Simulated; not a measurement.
# BH₅O₂SSi: one molecule under many settings, part 2 of 2

Gaussian basis; the settings change from run to run. The steps go on from the part before.

### 7 PBE0/cc-pVTZ-DK

This run has atoms shaken by 0.03 Å, high accuracy.

in.yaml reads:

```yaml
crystal:
  periodic: [false, false, false]
  atoms:
    - {symbol: B, position_ang: [-0.893461, 1.236335, 1.139904]}
    - {symbol: O, position_ang: [-0.783753, -0.004084, 0.539357]}
    - {symbol: Si, position_ang: [0.196617, -0.690231, -0.652589]}
    - {symbol: O, position_ang: [0.582184, -2.126611, -0.016518]}
    - {symbol: S, position_ang: [2.108864, 0.318866, -0.810304]}
    - {symbol: H, position_ang: [-0.161454, 2.104941, 0.838137]}
    - {symbol: H, position_ang: [-1.781387, 1.401933, 1.959248]}
    - {symbol: H, position_ang: [-0.602784, -0.727209, -1.837602]}
    - {symbol: H, position_ang: [-0.064416, -2.676790, 0.514213]}
    - {symbol: H, position_ang: [1.517575, 1.219434, -1.520755]}
basis:
  gaussian: {orbitals: cc-pVTZ-DK}
hamiltonian: {xc: {name: PBE0}}
accuracy: high
```

The run is started by

```
> dft run in.yaml --threads 4 --pin off --events-out ev --progress --plain --max-ram 10444MiB
```

The log of the run:

```text
Functional definition: PBE0
  name "PBE0"
  cite "Adamo & Barone, J. Chem. Phys. 110, 6158 (1999) doi:10.1063/1.478522"
  cite "Perdew, Burke & Ernzerhof, Phys. Rev. Lett. 77, 3865 (1996) doi:10.1103/PhysRevLett.77.3865"
  parent pbe
  parameter a = 0.25
  parameter kappa = 0.804
  parameter beta = 0.06672455060314922
  exchange = (1 - a)*pbe_x(kappa = kappa, mu = beta*pi^2/3) + a*exact_x
  correlation = pbe_c(beta = beta)
4039 factors; integrals over basis functions are off by at most 6.0e-9 eV
mean field evaluation 1: about -23600.6717 eV, gradient 6.7e1 eV
mean field evaluation 2: about -23587.8461 eV, gradient 1.1e2 eV
mean field evaluation 4: about -23607.7771 eV, gradient 5.8e0 eV
mean field evaluation 8: about -23608.0188 eV, gradient 6.0e-1 eV
mean field evaluation 16: about -23608.0198 eV, gradient 7.8e-5 eV
mean field -23608.01979274 eV, -867.5787252927 hartree, gradient 9.0e-8 eV, S^2 0.000000; 0 other end points of the search recorded, 0 dependent functions left out
reference -23608.01979589 eV, -867.5787254083 hartree; 28, 28 occupied and 200, 200 virtual orbitals, 4039 factors
Total energy: -23608.01979589 eV, -867.5787254083 hartree
Relativity: scalar
```

Run time: 9.5 s. Hardware: 4 threads of Intel Xeon at 2.60GHz, shared host; peak memory 1.5 GiB.

### 8 LC-wPBE/cc-pVTZ

This run has atoms shaken by 0.08 Å, relativity set to scalar.

in.yaml reads:

```yaml
crystal:
  periodic: [false, false, false]
  atoms:
    - {symbol: B, position_ang: [-1.004907, 1.307643, 1.355825]}
    - {symbol: O, position_ang: [-0.912858, 0.031205, 0.615061]}
    - {symbol: Si, position_ang: [0.219460, -0.712811, -0.547949]}
    - {symbol: O, position_ang: [0.408986, -2.139365, 0.091884]}
    - {symbol: S, position_ang: [2.107855, 0.324397, -0.853438]}
    - {symbol: H, position_ang: [-0.198289, 2.025381, 0.883440]}
    - {symbol: H, position_ang: [-1.758622, 1.456353, 2.001877]}
    - {symbol: H, position_ang: [-0.435317, -0.698785, -1.846653]}
    - {symbol: H, position_ang: [-0.001158, -2.561834, 0.460331]}
    - {symbol: H, position_ang: [1.563385, 1.385641, -1.523141]}
basis:
  gaussian: {orbitals: cc-pVTZ}
hamiltonian: {xc: {name: LC-wPBE}, pseudopotentials: {relativity: scalar}}
```

The command is unchanged.

The log of the run, cut to the lines that bear on the results:

```text
Functional definition: LC-wPBE
  name "LC-wPBE"
  cite "Vydrov & Scuseria, J. Chem. Phys. 125, 234109 (2006) doi:10.1063/1.2409292"
  cite "Heyd & Scuseria, J. Chem. Phys. 120, 7274 (2004) doi:10.1063/1.1668634"
  cite "Ernzerhof & Perdew, J. Chem. Phys. 109, 3313 (1998) doi:10.1063/1.476928"
  cite "Perdew, Burke & Ernzerhof, Phys. Rev. Lett. 77, 3865 (1996) doi:10.1103/PhysRevLett.77.3865"
  parent pbe
[...]
1389 factors; their error is unknown
422 factors; integrals over basis functions are off by at most 2.5e-5 eV
[...]
mean field -23601.61092433 eV, -867.3432037225 hartree, gradient 5.4e-5 eV, S^2 0.000000; 0 other end points of the search recorded, 0 dependent functions left out
reference -23601.61092433 eV, -867.3432037228 hartree; 28, 28 occupied and 200, 200 virtual orbitals, 1389 factors
Total energy: -23601.61092433 eV, -867.3432037228 hartree
Relativity: scalar
```

Run time: 2.1 s. Hardware: 4 threads of Intel Xeon at 2.60GHz, shared host; peak memory 0.43 GiB.

### 9 PBE/aug-cc-pVDZ

This run has atoms shaken by 0.08 Å, finite nuclei, D3(BJ) with three-body dispersion, high accuracy.

in.yaml reads:

```yaml
crystal:
  periodic: [false, false, false]
  atoms:
    - {symbol: B, position_ang: [-1.007738, 1.204034, 1.069828]}
    - {symbol: O, position_ang: [-0.650662, -0.079688, 0.497364]}
    - {symbol: Si, position_ang: [0.185283, -0.769332, -0.679168]}
    - {symbol: O, position_ang: [0.490624, -2.327438, 0.036572]}
    - {symbol: S, position_ang: [1.997666, 0.386474, -0.820423]}
    - {symbol: H, position_ang: [-0.084606, 2.204151, 1.002103]}
    - {symbol: H, position_ang: [-1.868659, 1.384098, 1.901651]}
    - {symbol: H, position_ang: [-0.592731, -0.672426, -1.793420]}
    - {symbol: H, position_ang: [0.134709, -2.644930, 0.515571]}
    - {symbol: H, position_ang: [1.474201, 1.251371, -1.536286]}
basis:
  gaussian: {orbitals: aug-cc-pVDZ, nuclear_model: gaussian}
hamiltonian: {xc: {name: PBE}, dispersion: d3bjatm}
accuracy: high
output: {forces: true}
```

The command is unchanged.

The log of the run, cut to the lines that bear on the results:

```text
Functional definition: PBE
  name "PBE"
  cite "Perdew, Burke & Ernzerhof, Phys. Rev. Lett. 77, 3865 (1996) doi:10.1103/PhysRevLett.77.3865"
  parent pbe
[...]
3340 factors; integrals over basis functions are off by at most 3.8e-9 eV
[...]
mean field -23548.61158658 eV, -865.3955139845 hartree, gradient 3.2e-8 eV, S^2 0.000000; 0 other end points of the search recorded, 0 dependent functions left out
[...]
reference -23548.61159833 eV, -865.3955144163 hartree; 28, 28 occupied and 140, 140 virtual orbitals, 3340 factors
Total energy: -23548.83804092 eV, -865.4038360282 hartree
Atom 0 at    -1.007738     1.204034     1.069828 Å, force     3.259090    -0.578861    -0.279484 eV/Å
Atom 1 at    -0.650662    -0.079688     0.497364 Å, force    -3.676861     4.107255     3.598850 eV/Å
Atom 2 at     0.185283    -0.769332    -0.679168 Å, force     3.321763    -2.358872     2.095568 eV/Å
Atom 3 at     0.490624    -2.327438     0.036572 Å, force    24.892332    22.901719   -34.356739 eV/Å
Atom 4 at     1.997666     0.386474    -0.820423 Å, force     2.377724    -3.443254     2.278190 eV/Å
Atom 5 at    -0.084606     2.204151     1.002103 Å, force    -1.563793    -1.568753    -0.407961 eV/Å
Atom 6 at    -1.868659     1.384098     1.901651 Å, force    -0.403295    -0.493879    -0.421795 eV/Å
Atom 7 at    -0.592731    -0.672426    -1.793420 Å, force    -1.568081    -0.240053    -2.731768 eV/Å
Atom 8 at     0.134709    -2.644930     0.515571 Å, force   -24.697867   -21.333041    32.799575 eV/Å
Atom 9 at     1.474201     1.251371    -1.536286 Å, force    -1.941012     3.007740    -2.574436 eV/Å
Dipole moment:    -0.354388     0.098242    -0.168602 e Å
```

Run time: 7.5 s. Hardware: 4 threads of Intel Xeon at 2.60GHz, shared host; peak memory 0.78 GiB.

Largest force 48.213 eV/Å, dipole 1.94 D.

### 10 MP2/aug-cc-pVTZ

This run has multiplicity 3, atoms shaken by 0.03 Å, high accuracy.

in.yaml reads:

```yaml
crystal:
  periodic: [false, false, false]
  atoms:
    - {symbol: B, position_ang: [-0.928515, 1.218919, 1.054157]}
    - {symbol: O, position_ang: [-0.827992, 0.028376, 0.538593]}
    - {symbol: Si, position_ang: [0.226444, -0.618441, -0.598726]}
    - {symbol: O, position_ang: [0.607479, -2.182080, -0.041479]}
    - {symbol: S, position_ang: [2.093796, 0.257786, -0.868793]}
    - {symbol: H, position_ang: [-0.146361, 2.106676, 0.824384]}
    - {symbol: H, position_ang: [-1.798947, 1.402690, 1.905264]}
    - {symbol: H, position_ang: [-0.532045, -0.818444, -1.816686]}
    - {symbol: H, position_ang: [-0.035840, -2.623737, 0.575025]}
    - {symbol: H, position_ang: [1.524885, 1.272657, -1.583952]}
basis:
  gaussian: {orbitals: aug-cc-pVTZ}
magnetization: {spin_polarized: true, initial_magnetization: 2}
hamiltonian: {xc: {name: HF}}
correlation: {method: mp2}
accuracy: high
```

The command is unchanged.

The log of the run, cut to the lines that bear on the results:

```text
Functional definition: HF
  name "HF"
  cite "Fock, Z. Phys. 61, 126 (1930) doi:10.1007/BF01340294"
  parent pbe
[...]
5425 factors; integrals over basis functions are off by at most 3.9e-9 eV
[...]
mean field -23506.55272730 eV, -863.8498794145 hartree, gradient 1.8e-8 eV, S^2 2.020772; 7 other end points of the search recorded, 0 dependent functions left out
13 core orbitals not correlated: weight in the atoms' cores, before any rotation towards them, 1.000 or more for the frozen orbitals, at most 0.000 for the correlated occupied ones
reference -23506.55272730 eV, -863.8498794145 hartree; 16, 14 occupied and 324, 326 virtual orbitals, 5425 factors
second order -23.64406060 eV of doubles, -0.00000000 eV of singles
Total energy: -23530.19678790 eV, -864.7187826150 hartree
```

Wall time 2 min (4 threads of Intel Xeon at 2.60GHz, shared host); peak memory 4.5 GiB.

⟨S²⟩ 2.021.

### 11 The runs in one table

```csv
level,charge,multiplicity,geometry,functions,energy (eV),time
PBEsol/6-31G,0,1,relaxed,63,-23499.674,0.75 s
B97/ANO-RCC-VTZP,0,1,relaxed,228,-23617.368,7.5 s
r2SCAN50/cc-pVTZ-DK,0,1,shaken,228,-23614.445,3.2 s
PBE0/6-31++G**,0,1,"shaken, point charge",133,-23555.728,1.9 s
wB97M-V/cc-pVTZ-DK,0,1,relaxed,228,-23617.703,7.5 s
PBE0/cc-pVTZ-DK,0,1,shaken,228,-23608.020,9.5 s
LC-wPBE/cc-pVTZ,0,1,shaken,228,-23601.611,2.1 s
PBE/aug-cc-pVDZ,0,1,shaken,168,-23548.838,7.5 s
MP2/aug-cc-pVTZ,0,3,shaken,353,-23530.197,2 min
```

### 12 Results

The summary covers parts 1 to 2.

```
                                         quantity                   value
                                             runs                       9
                                         quickest    PBEsol/6-31G, 0.75 s
                                          slowest  MP2/aug-cc-pVTZ, 2 min
spread of total energies, same state and geometry                118.0 eV
                  dipole, same state and geometry          1.25 to 2.28 D
```

**Reading.** MP2/aug-cc-pVTZ took 159 times as long as PBEsol/6-31G. The jobs differ in tasks and options as well as level. The totals spread over 118 eV; they can't be compared across methods or bases. Some of these runs are scalar-relativistic and others not, which shifts the totals of all-electron atoms past neon by several eV an atom and more; core potentials, where a basis has them, take the core out of the total altogether. At the PBE0-D4/def2-TZVP geometry and in the same state, the sound runs without point charges leave forces up to 2.43 eV/Å (PBEsol/6-31G), against 48.2 eV/Å where the atoms were moved. At that geometry and state the dipole changes by 82 % between the lowest and highest value.
